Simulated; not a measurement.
# CH4AlClSi: a short trajectory

What does CH4AlClSi do in its first 30 fs with a Nosé-Hoover thermostat, with the temperature set to 300 K?

Program: an electronic-structure code, Gaussian basis. Level of theory: r2SCAN/6-31G* with D4 dispersion. These are calculated values, not measurements.

## 1. The relaxed structure

The structure was relaxed beforehand with PBE0-D4 in a triple-zeta def2 set.

8 atoms, charge 0, spin multiplicity 1.

Atoms are counted from 1 here; the program's logs count them from 0.

Bond lengths: Cl1–Si2 2.074 Å, Si2–C3 1.898 Å, Si2–Al4 2.329 Å, Si2–H5 1.487 Å, C3–Al4 1.953 Å, C3–H6 1.089 Å, C3–H7 1.105 Å, Al4–H8 1.580 Å. Angles: Cl1–Si2–C3 110.6°, Cl1–Si2–Al4 112.6°, Cl1–Si2–H5 106.7°, C3–Si2–Al4 53.9°, C3–Si2–H5 119.1°, Al4–Si2–H5 139.7°, Si2–C3–Al4 74.4°, Si2–C3–H6 124.0°, Si2–C3–H7 105.8°, Al4–C3–H6 133.7°, Al4–C3–H7 104.0°, H6–C3–H7 109.1°, Si2–Al4–C3 51.7°, Si2–Al4–H8 164.4°, C3–Al4–H8 142.9°.

## 2. The run

The input, in.yaml:

```yaml
crystal:
  periodic: [false, false, false]
  atoms:
    - {symbol: Cl, position_ang: [-2.210792, 1.449476, -0.315100]}
    - {symbol: Si, position_ang: [-0.438519, 0.536874, -0.889161]}
    - {symbol: C, position_ang: [0.660298, 0.205278, 0.622046]}
    - {symbol: Al, position_ang: [-0.117119, -1.523048, 0.148583]}
    - {symbol: H, position_ang: [0.107916, 1.334745, -2.019034]}
    - {symbol: H, position_ang: [0.650568, 0.811399, 1.526614]}
    - {symbol: H, position_ang: [1.693654, 0.148388, 0.235271]}
    - {symbol: H, position_ang: [-0.253807, -3.020110, 0.635182]}
basis:
  gaussian: {orbitals: "6-31G*"}
magnetization: {spin_polarized: true, initial_magnetization: 0}
hamiltonian: {xc: {name: r2SCAN}, dispersion: d4}
md: {timestep: 1 fs, n_steps: 30, ensemble: nvt_nose_hoover, temperature: 300, initial_velocities: maxwell_boltzmann, seed: 550}
```

Launch:

```sh
dft run in.yaml --threads 2 --pin off --events-out ev --progress --plain --max-ram 4352MiB
```

Standard output:

```text
Functional definition: r2SCAN
  name "r2SCAN"
  cite "Furness, Kaplan, Ning, Perdew & Sun, J. Phys. Chem. Lett. 11, 8208 (2020) doi:10.1021/acs.jpclett.0c02405"
  cite "Furness, Kaplan, Ning, Perdew & Sun, J. Phys. Chem. Lett. 11, 9248 (2020) doi:10.1021/acs.jpclett.0c03077"
  parent r2scan
  parameter k0 = 0.174
  parameter k1 = 0.065
  parameter a1 = 4.9479
  exchange = r2scan_x(k0 = k0, k1 = k1, a1 = a1)
  correlation = r2scan_c
976 factors; their error is unknown
mean field evaluation 1: about -28087.5460 eV, gradient 3.8e1 eV
mean field evaluation 2: about -28069.3306 eV, gradient 6.0e1 eV
mean field evaluation 4: about -28094.7237 eV, gradient 4.0e0 eV
mean field evaluation 8: about -28094.8482 eV, gradient 8.6e-2 eV
mean field evaluation 16: about -28094.7862 eV, gradient 4.1e-5 eV
mean field -28094.78624831 eV, -1032.4643512953 hartree, gradient 4.1e-5 eV, S^2 0.000000; 0 other end points of the search recorded, 0 dependent functions left out
the calculation of the forces begins
reference -28094.78626454 eV, -1032.4643518918 hartree; 27, 27 occupied and 53, 53 virtual orbitals, 976 factors
md step     0: t =     0.00 fs  T =   300.0 K  F+E_penalty+E_count = -28094.83155436 eV  E_kin = 0.232668 eV  conserved = -28094.59888637 eV  (34 SCF iters)
these checks for a lower state are left out or cut short: starts, cluster_reference, orbital_swaps, neighbouring_geometries, increment
976 factors; their error is unknown
mean field -28094.74738588 eV, -1032.4629231274 hartree, gradient 1.7e-5 eV, S^2 0.000000; 0 other end points of the search recorded, 0 dependent functions left out
the calculation of the forces begins
reference -28094.74740211 eV, -1032.4629237238 hartree; 27, 27 occupied and 53, 53 virtual orbitals, 976 factors
md step     1: t =     1.00 fs  T =   253.3 K  F+E_penalty+E_count = -28094.79267414 eV  E_kin = 0.196466 eV  conserved = -28094.59620891 eV  (35 SCF iters, 3 dispersion substeps)
these checks for a lower state are left out or cut short: starts, cluster_reference, orbital_swaps, neighbouring_geometries, increment
976 factors; their error is unknown
mean field -28094.69178170 eV, -1032.4608797116 hartree, gradient 1.8e-5 eV, S^2 0.000000; 0 other end points of the search recorded, 0 dependent functions left out
the calculation of the forces begins
reference -28094.69179793 eV, -1032.4608803079 hartree; 27, 27 occupied and 53, 53 virtual orbitals, 976 factors
md step     2: t =     2.00 fs  T =   188.2 K  F+E_penalty+E_count = -28094.73706187 eV  E_kin = 0.145964 eV  conserved = -28094.59110483 eV  (35 SCF iters, 3 dispersion substeps)
[... from here on, the SCF cycles and remarks between the steps are left out ...]
md step     3: t =     3.00 fs  T =   186.4 K  F+E_penalty+E_count = -28094.73656943 eV  E_kin = 0.144531 eV  conserved = -28094.59206061 eV  (35 SCF iters, 3 dispersion substeps)
md step     4: t =     4.00 fs  T =   234.1 K  F+E_penalty+E_count = -28094.77853692 eV  E_kin = 0.181523 eV  conserved = -28094.59706533 eV  (35 SCF iters, 3 dispersion substeps)
md step     5: t =     5.00 fs  T =   249.1 K  F+E_penalty+E_count = -28094.79119490 eV  E_kin = 0.193161 eV  conserved = -28094.59812759 eV  (35 SCF iters, 3 dispersion substeps)
md step     6: t =     6.00 fs  T =   204.6 K  F+E_penalty+E_count = -28094.75375050 eV  E_kin = 0.158643 eV  conserved = -28094.59524659 eV  (35 SCF iters, 3 dispersion substeps)
md step     7: t =     7.00 fs  T =   146.3 K  F+E_penalty+E_count = -28094.70561969 eV  E_kin = 0.113474 eV  conserved = -28094.59232898 eV  (36 SCF iters, 3 dispersion substeps)
md step     8: t =     8.00 fs  T =   128.1 K  F+E_penalty+E_count = -28094.69078479 eV  E_kin = 0.099343 eV  conserved = -28094.59167070 eV  (36 SCF iters, 3 dispersion substeps)
md step     9: t =     9.00 fs  T =   162.6 K  F+E_penalty+E_count = -28094.71946008 eV  E_kin = 0.126086 eV  conserved = -28094.59366441 eV  (36 SCF iters, 3 dispersion substeps)
md step    10: t =    10.00 fs  T =   211.8 K  F+E_penalty+E_count = -28094.76095399 eV  E_kin = 0.164294 eV  conserved = -28094.59704188 eV  (36 SCF iters, 3 dispersion substeps)
md step    11: t =    11.00 fs  T =   217.1 K  F+E_penalty+E_count = -28094.76616732 eV  E_kin = 0.168347 eV  conserved = -28094.59831723 eV  (34 SCF iters, 3 dispersion substeps)
md step    12: t =    12.00 fs  T =   164.4 K  F+E_penalty+E_count = -28094.72142897 eV  E_kin = 0.127473 eV  conserved = -28094.59456394 eV  (34 SCF iters, 3 dispersion substeps)
md step    13: t =    13.00 fs  T =   121.2 K  F+E_penalty+E_count = -28094.68384870 eV  E_kin = 0.094010 eV  conserved = -28094.59053988 eV  (35 SCF iters, 3 dispersion substeps)
md step    14: t =    14.00 fs  T =   151.6 K  F+E_penalty+E_count = -28094.70978092 eV  E_kin = 0.117604 eV  conserved = -28094.59297945 eV  (36 SCF iters, 3 dispersion substeps)
md step    15: t =    15.00 fs  T =   218.1 K  F+E_penalty+E_count = -28094.76567284 eV  E_kin = 0.169159 eV  conserved = -28094.59746814 eV  (35 SCF iters, 3 dispersion substeps)
md step    16: t =    16.00 fs  T =   242.7 K  F+E_penalty+E_count = -28094.78492790 eV  E_kin = 0.188260 eV  conserved = -28094.59782129 eV  (35 SCF iters, 3 dispersion substeps)
md step    17: t =    17.00 fs  T =   211.1 K  F+E_penalty+E_count = -28094.75731684 eV  E_kin = 0.163701 eV  conserved = -28094.59497345 eV  (36 SCF iters, 3 dispersion substeps)
md step    18: t =    18.00 fs  T =   170.1 K  F+E_penalty+E_count = -28094.72274976 eV  E_kin = 0.131910 eV  conserved = -28094.59237757 eV  (35 SCF iters, 3 dispersion substeps)
md step    19: t =    19.00 fs  T =   167.8 K  F+E_penalty+E_count = -28094.72045079 eV  E_kin = 0.130126 eV  conserved = -28094.59203434 eV  (34 SCF iters, 3 dispersion substeps)
md step    20: t =    20.00 fs  T =   210.6 K  F+E_penalty+E_count = -28094.75564352 eV  E_kin = 0.163350 eV  conserved = -28094.59420783 eV  (35 SCF iters, 3 dispersion substeps)
md step    21: t =    21.00 fs  T =   258.2 K  F+E_penalty+E_count = -28094.79534459 eV  E_kin = 0.200241 eV  conserved = -28094.59728234 eV  (36 SCF iters, 3 dispersion substeps)
md step    22: t =    22.00 fs  T =   258.8 K  F+E_penalty+E_count = -28094.79591430 eV  E_kin = 0.200715 eV  conserved = -28094.59767755 eV  (35 SCF iters, 3 dispersion substeps)
md step    23: t =    23.00 fs  T =   212.4 K  F+E_penalty+E_count = -28094.75593275 eV  E_kin = 0.164746 eV  conserved = -28094.59394361 eV  (36 SCF iters, 3 dispersion substeps)
md step    24: t =    24.00 fs  T =   183.3 K  F+E_penalty+E_count = -28094.73063074 eV  E_kin = 0.142154 eV  conserved = -28094.59147698 eV  (35 SCF iters, 3 dispersion substeps)
md step    25: t =    25.00 fs  T =   211.9 K  F+E_penalty+E_count = -28094.75521399 eV  E_kin = 0.164344 eV  conserved = -28094.59412483 eV  (35 SCF iters, 3 dispersion substeps)
md step    26: t =    26.00 fs  T =   255.6 K  F+E_penalty+E_count = -28094.79214089 eV  E_kin = 0.198254 eV  conserved = -28094.59745433 eV  (35 SCF iters, 3 dispersion substeps)
md step    27: t =    27.00 fs  T =   254.5 K  F+E_penalty+E_count = -28094.79067675 eV  E_kin = 0.197417 eV  conserved = -28094.59717617 eV  (35 SCF iters, 3 dispersion substeps)
md step    28: t =    28.00 fs  T =   207.3 K  F+E_penalty+E_count = -28094.75090046 eV  E_kin = 0.160762 eV  conserved = -28094.59437722 eV  (36 SCF iters, 3 dispersion substeps)
md step    29: t =    29.00 fs  T =   161.1 K  F+E_penalty+E_count = -28094.71255165 eV  E_kin = 0.124927 eV  conserved = -28094.59212998 eV  (36 SCF iters, 3 dispersion substeps)
these checks for a lower state are left out or cut short: starts, cluster_reference, orbital_swaps, neighbouring_geometries, increment
976 factors; their error is unknown
mean field -28094.66445552 eV, -1032.4598754930 hartree, gradient 1.8e-5 eV, S^2 0.000000; 0 other end points of the search recorded, 0 dependent functions left out
the calculation of the forces begins
reference -28094.66447171 eV, -1032.4598760877 hartree; 27, 27 occupied and 53, 53 virtual orbitals, 976 factors
976 factors; their error is unknown
mean field evaluation 256: about -28094.7278 eV, gradient 8.1e-2 eV
mean field -28094.66445552 eV, -1032.4598754930 hartree, gradient 1.8e-5 eV, S^2 0.000000; 2 other end points of the search recorded, 0 dependent functions left out
the calculation of the forces begins
reference -28094.66447171 eV, -1032.4598760877 hartree; 27, 27 occupied and 53, 53 virtual orbitals, 976 factors
md step    30: t =    30.00 fs  T =   157.3 K  F+E_penalty+E_count = -28094.70946933 eV  E_kin = 0.122024 eV  conserved = -28094.59219275 eV  (40 SCF iters, 3 dispersion substeps)
Total energy: -28094.70948551 eV, -1032.4615303144 hartree
Atom 0 at    -2.232182     1.555419    -0.332807 Å, force     0.101560    -0.235199    -0.037424 eV/Å
Atom 1 at    -0.497973     0.485755    -0.889853 Å, force    -0.280060    -0.007701     0.707762 eV/Å
Atom 2 at     0.643395     0.189454     0.662499 Å, force     1.042259     0.981734     0.457049 eV/Å
Atom 3 at    -0.018623    -1.604453     0.149238 Å, force     0.106324     0.845832    -0.239515 eV/Å
Atom 4 at     0.015565     1.284825    -2.030196 Å, force     0.267200    -0.044970    -0.093355 eV/Å
Atom 5 at     0.439123     0.726510     1.655656 Å, force     0.142385    -0.670591    -1.283778 eV/Å
Atom 6 at     1.735525     0.450227     0.379594 Å, force    -1.348225    -0.501038     0.360112 eV/Å
Atom 7 at    -0.018161    -3.121166     0.515440 Å, force    -0.031444    -0.368066     0.129150 eV/Å
Dipole moment:     0.468245    -0.431469     0.095901 e Å
```

It took 2.9 min on 2 threads of Arm Neoverse V1, shared host.

## 3. The trajectory

One row in 2; energies are counted from the first frame:

```
time (fs)  T (K)  potential (meV)  conserved (meV)  C3–H6 (Å)
      0.0    300              0.0             0.00      1.089
      2.0    188             94.5             7.78      1.039
      4.0    234             53.0             1.82      1.068
      6.0    205             77.8             3.64      1.133
      8.0    128            140.8             7.22      1.154
     10.0    212             70.6             1.84      1.110
     12.0    164            110.1             4.32      1.049
     14.0    152            121.8             5.91      1.052
     16.0    243             46.6             1.07      1.114
     18.0    170            108.8             6.51      1.154
     20.0    211             75.9             4.68      1.130
     22.0    259             35.6             1.21      1.067
     24.0    183            100.9             7.41      1.044
     26.0    256             39.4             1.43      1.094
     28.0    207             80.7             4.51      1.149
     30.0    157            122.1             6.69      1.147
```

Positions (Å) and forces (eV/Å) at 30.0 fs:

```xyz
8

Cl   -2.232    1.555   -0.333    0.102   -0.235   -0.037
Si   -0.498    0.486   -0.890   -0.280   -0.008    0.708
C     0.643    0.189    0.662    1.042    0.982    0.457
Al   -0.019   -1.604    0.149    0.106    0.846   -0.240
H     0.016    1.285   -2.030    0.267   -0.045   -0.093
H     0.439    0.727    1.656    0.142   -0.671   -1.284
H     1.736    0.450    0.380   -1.348   -0.501    0.360
H    -0.018   -3.121    0.515   -0.031   -0.368    0.129
```

## 4. Summary of results

| quantity | value |
| --- | --- |
| length | 30 steps of 1.0 fs |
| temperature, first and last frame | 300, 157 K |
| temperature, second half | mean 211 K, from 157 to 259 K |
| swing of the potential | 148 meV |
| largest change of the conserved energy | 8.35 meV |
| range of C3–H6 | 1.039 to 1.156 Å |

What this shows: From 300 K at the start the temperature swings between 121 and 300 K: with 8 atoms it has no steady value yet; starting near a minimum, about half of the kinetic energy flows into the potential. The conserved energy moves by 8.35 meV, 5.7 % of the potential's swing. C3–H6 swings most, by 0.12 Å; no bond breaks. A run of 30 fs gives no averages.
